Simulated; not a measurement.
# SbH+ (quartet): one geometry, many settings at distance Sb1–H2 = 2.988 Å

What do other methods and options give for SbH+ (quartet) at this geometry, and how long do they take?

Method: the settings change from run to run; program: unnamed code, Gaussian basis.

17 further runs of the same task are left out: 15 that didn't finish, 2 set aside as unsound or not needed. Runs told in other sessions of the task aren't counted.

**1. The geometry**

The geometry derives from a PBE0/def2-TZVP stationary point (not a proven minimum). One bond is set to the value named and the two fragments are kept rigid. No spin-orbit coupling is included. Elements past krypton take def2 core potentials.

2 atoms, charge 1, spin multiplicity 4.

Atoms are counted from 1 here; the program's logs count them from 0.

No contacts short enough for the rule that draws bonds.

**2. CCSD(T) on UHF/def2-mTZVP**

in.yaml reads:

```yaml
crystal:
  periodic: [false, false, false]
  atoms:
    - {symbol: Sb, position_ang: [0.000000, 0.000000, 0.000000]}
    - {symbol: H, position_ang: [0.000000, 0.000000, 2.988000]}
basis:
  gaussian: {orbitals: def2-mTZVP}
total_charge: 1
magnetization: {spin_polarized: true, initial_magnetization: 3}
correlation: {method: ccsd_t, electrons: outside_noble_gas}
```

Run with:

```bash
$ dft run in.yaml --threads 1 --pin off --events-out ev --progress --plain --max-ram 2393MiB
```

Log:

```text
Functional definition: HF
  name "HF"
  cite "Fock, Z. Phys. 61, 126 (1930) doi:10.1007/BF01340294"
  parent pbe
  exchange = exact_x
  correlation = 0
449 factors; integrals over basis functions are off by at most 2.5e-4 eV
mean field evaluation 1: about -6514.4171 eV, gradient 8.3e0 eV
mean field evaluation 2: about -6514.4212 eV, gradient 8.3e0 eV
mean field evaluation 4: about -6515.9773 eV, gradient 2.3e0 eV
mean field evaluation 8: about -6516.1849 eV, gradient 2.7e-3 eV
mean field evaluation 16: about -6516.1785 eV, gradient 2.2e-1 eV
mean field evaluation 32: about -6516.1804 eV, gradient 1.9e-1 eV
mean field evaluation 64: about -6515.8561 eV, gradient 2.8e-3 eV
mean field evaluation 96: about -6516.1778 eV, gradient 5.5e-1 eV
mean field -6516.18489468 eV, -239.4653780506 hartree, gradient 5.8e-6 eV, S^2 3.758922; 7 other end points of the search recorded, 0 dependent functions left out
determinant -6516.18489468 eV, -239.4653780506 hartree, with singles and doubles -6517.65847907 eV, -239.5195312782 hartree
determinant -6515.85613368 eV, -239.4532963067 hartree, with singles and doubles -6517.31555189 eV, -239.5069289369 hartree
determinant -6516.18489468 eV, -239.4653780506 hartree, with singles and doubles -6517.65322688 eV, -239.5193382636 hartree
determinant -6515.85613368 eV, -239.4532963067 hartree, with singles and doubles -6517.30945946 eV, -239.5067050441 hartree
9 core orbitals not correlated: weight in the atoms' cores, before any rotation towards them, 1.000 or more for the frozen orbitals, at most 0.000 for the correlated occupied ones
reference -6516.18489468 eV, -239.4653780506 hartree; 4, 1 occupied and 26, 29 virtual orbitals, 449 factors
second order -1.08523273 eV of doubles, -0.00000000 eV of singles
cycle   1  -1.46833305 eV  change   -8.5e-7 eV  update   1.2e-6
perturbative correction -0.02177918 eV, -0.0008003700 hartree
Total energy: -6517.67500690 eV, -239.5201386648 hartree
```

Run time: 1.2 s. Hardware: 1 thread of Arm Neoverse V2, shared host.

From the report: ⟨S²⟩ of the determinant 3.759 (pure quartet: 3.75); correlation -1.4901 eV; T1 0.009; largest double amplitude 0.09.

**3. NEVPT4(SD)(5,7)/def2-SVP**

in.yaml reads:

```yaml
crystal:
  periodic: [false, false, false]
  atoms:
    - {symbol: Sb, position_ang: [0.000000, 0.000000, 0.000000]}
    - {symbol: H, position_ang: [0.000000, 0.000000, 2.988000]}
basis:
  gaussian: {orbitals: def2-SVP}
total_charge: 1
magnetization: {spin_polarized: false, initial_magnetization: 3}
correlation: {method: fic_nevpt4_sd, electrons: valence, active_space: {window: {electrons: 5, orbitals: 7}}}
accuracy: high
```

The command is unchanged.

Log:

```text
Functional definition: HF
  name "HF"
  cite "Fock, Z. Phys. 61, 126 (1930) doi:10.1007/BF01340294"
  parent pbe
  exchange = exact_x
  correlation = 0
658 factors; integrals over basis functions are off by at most 3.0e-9 eV
mean field evaluation 1: about -6514.1597 eV, gradient 7.5e0 eV
mean field evaluation 2: about -6514.1714 eV, gradient 7.5e0 eV
mean field evaluation 4: about -6515.9041 eV, gradient 1.6e0 eV
mean field evaluation 8: about -6515.9318 eV, gradient 8.2e-1 eV
mean field evaluation 16: about -6515.9566 eV, gradient 3.8e-8 eV
mean field evaluation 32: about -6515.6522 eV, gradient 3.0e-1 eV
mean field evaluation 64: about -6515.6238 eV, gradient 1.3e-3 eV
mean field -6515.95662877 eV, -239.4569894333 hartree, gradient 3.8e-8 eV, S^2 3.750000; 9 other end points of the search recorded, 0 dependent functions left out
reference -6515.95662877 eV, -239.4569894333 hartree; 13, 10 occupied and 18, 21 virtual orbitals, 658 factors
state -6516.75199224 eV, -239.4862185019 hartree
state -6516.75199224 eV, -239.4862185019 hartree; corrected -6517.93647771 eV, -239.5297475397 hartree
Total energy: -6517.93647771 eV, -239.5297475397 hartree
```

Wall time 3.5 s (1 thread of Arm Neoverse V2, shared host).

From the report: 65 determinants; active occupations 1.96, 1.00, 1.00, 1.00, 0.02, 0.01, 0.01.

**4. NEVPT4(SD)(5,6)/def2-mTZVP**

in.yaml reads:

```yaml
crystal:
  periodic: [false, false, false]
  atoms:
    - {symbol: Sb, position_ang: [0.000000, 0.000000, 0.000000]}
    - {symbol: H, position_ang: [0.000000, 0.000000, 2.988000]}
basis:
  gaussian: {orbitals: def2-mTZVP, fitting: {mean_field: def2-universal-jkfit}}
total_charge: 1
magnetization: {spin_polarized: false, initial_magnetization: 3}
correlation: {method: fic_nevpt4_sd, electrons: outside_noble_gas, active_space: {window: {electrons: 5, orbitals: 6}}}
accuracy: high
```

Launched as before.

Log:

```text
Functional definition: HF
  name "HF"
  cite "Fock, Z. Phys. 61, 126 (1930) doi:10.1007/BF01340294"
  parent pbe
  exchange = exact_x
  correlation = 0
236 factors; integrals over basis functions are off by at most 1.2e0 eV
mean field evaluation 1: about -6514.2405 eV, gradient 8.9e0 eV
mean field evaluation 2: about -6515.7263 eV, gradient 5.3e0 eV
mean field evaluation 4: about -6516.0617 eV, gradient 8.6e-1 eV
mean field evaluation 8: about -6516.0793 eV, gradient 1.0e-8 eV
mean field evaluation 16: about -6516.0429 eV, gradient 2.6e0 eV
mean field evaluation 32: about -6515.7459 eV, gradient 1.6e-3 eV
mean field -6516.07933665 eV, -239.4614988646 hartree, gradient 1.0e-8 eV, S^2 3.750000; 7 other end points of the search recorded, 0 dependent functions left out
reference -6516.07933665 eV, -239.4614988646 hartree; 13, 10 occupied and 26, 29 virtual orbitals, 236 factors
state -6516.62041266 eV, -239.4813830413 hartree
state -6516.62041266 eV, -239.4813830413 hartree; corrected -6517.57399243 eV, -239.5164264516 hartree
state -6516.61351392 eV, -239.4811295172 hartree
state -6516.61351392 eV, -239.4811295172 hartree; corrected -6517.60904121 eV, -239.5177144703 hartree
state -6516.61351392 eV, -239.4811295172 hartree; corrected -6517.60904121 eV, -239.5177144703 hartree
WARN: the results are in doubt because another end's mean lies 0.007 eV lower, and its corrected mean 0.035 eV higher
Total energy: -6517.60904121 eV, -239.5177144703 hartree
In doubt: another end's mean lies 0.007 eV lower, and its corrected mean 0.035 eV higher
```

Wall time 3.7 s (1 thread of Arm Neoverse V2, shared host).

From the report: 44 determinants; active occupations 1.97, 1.00, 1.00, 1.00, 0.02, 0.01. Mind the lines of doubt at the end of the log.

**5. BCCD(T) on UHF/def2-TZVP**

in.yaml reads:

```yaml
crystal:
  periodic: [false, false, false]
  atoms:
    - {symbol: Sb, position_ang: [0.000000, 0.000000, 0.000000]}
    - {symbol: H, position_ang: [0.000000, 0.000000, 2.988000]}
basis:
  gaussian: {orbitals: def2-TZVP, point_charges: [{charge: -0.50, position_ang: [4.513, -0.184, -0.480]}]}
total_charge: 1
magnetization: {spin_polarized: true, initial_magnetization: 3}
correlation: {method: bccd_t, electrons: outside_noble_gas}
```

Same command.

Log:

```text
Functional definition: HF
  name "HF"
  cite "Fock, Z. Phys. 61, 126 (1930) doi:10.1007/BF01340294"
  parent pbe
  exchange = exact_x
  correlation = 0
515 factors; integrals over basis functions are off by at most 3.5e-4 eV
mean field evaluation 1: about -6516.0357 eV, gradient 8.3e0 eV
mean field evaluation 2: about -6516.0411 eV, gradient 8.3e0 eV
mean field evaluation 4: about -6517.5732 eV, gradient 2.3e0 eV
mean field evaluation 8: about -6517.7589 eV, gradient 1.2e-2 eV
mean field evaluation 16: about -6517.5664 eV, gradient 2.3e0 eV
mean field evaluation 32: about -6517.7589 eV, gradient 4.5e-4 eV
mean field evaluation 64: about -6517.7588 eV, gradient 5.7e-2 eV
mean field evaluation 96: about -6517.5345 eV, gradient 2.4e-1 eV
mean field evaluation 128: about -6512.3827 eV, gradient 1.0e1 eV
mean field evaluation 160: about -6517.4316 eV, gradient 1.8e-3 eV
mean field evaluation 192: about -6517.7589 eV, gradient 2.0e-3 eV
mean field -6517.75894254 eV, -239.5232232427 hartree, gradient 1.9e-6 eV, S^2 3.759036; 14 other end points of the search recorded, 0 dependent functions left out
determinant -6517.75894254 eV, -239.5232232427 hartree, with singles and doubles -6519.40799466 eV, -239.5838247902 hartree
determinant -6517.53458251 eV, -239.5149781637 hartree, with singles and doubles -6519.16475900 eV, -239.5748860447 hartree
determinant -6517.43155320 eV, -239.5111919062 hartree, with singles and doubles -6519.06716532 eV, -239.5712995431 hartree
determinant -6517.75894254 eV, -239.5232232427 hartree, with singles and doubles -6519.39724159 eV, -239.5834296224 hartree
determinant -6517.53458251 eV, -239.5149781637 hartree, with singles and doubles -6519.15286511 eV, -239.5744489523 hartree
determinant -6517.43155320 eV, -239.5111919062 hartree, with singles and doubles -6519.05497963 eV, -239.5708517271 hartree
9 core orbitals not correlated: weight in the atoms' cores, before any rotation towards them, 1.000 or more for the frozen orbitals, at most 0.000 for the correlated occupied ones
reference -6517.75894254 eV, -239.5232232427 hartree; 4, 1 occupied and 43, 46 virtual orbitals, 515 factors
second order -1.27539617 eV of doubles, -0.00000000 eV of singles
cycle   1  -1.63750248 eV  change    8.0e-4 eV  update   9.1e-4
cycle   2  -1.63714408 eV  change    3.6e-4 eV  update   2.4e-4
cycle   3  -1.63708966 eV  change    5.4e-5 eV  update   8.2e-5
cycle   4  -1.63709945 eV  change   -9.8e-6 eV  update   3.3e-5
cycle   5  -1.63710122 eV  change   -1.8e-6 eV  update   1.7e-5
cycle   6  -1.63710022 eV  change    1.0e-6 eV  update   1.1e-5
cycle   7  -1.63710227 eV  change   -2.1e-6 eV  update   9.0e-6
cycle   8  -1.63710369 eV  change   -1.4e-6 eV  update   8.0e-6
cycle   9  -1.63710302 eV  change    6.7e-7 eV  update   7.1e-6
cycle  10  -1.63710263 eV  change    3.9e-7 eV  update   5.7e-6
perturbative correction -0.04149550 eV, -0.0015249316 hartree
Total energy: -6519.43754067 eV, -239.5849105863 hartree
```

Wall time 4.4 s (1 thread of Arm Neoverse V2, shared host).

From the report: ⟨S²⟩ of the determinant 3.759 (pure quartet: 3.75); correlation -1.6786 eV; largest double amplitude 0.08.

[end of part 1 of 2]
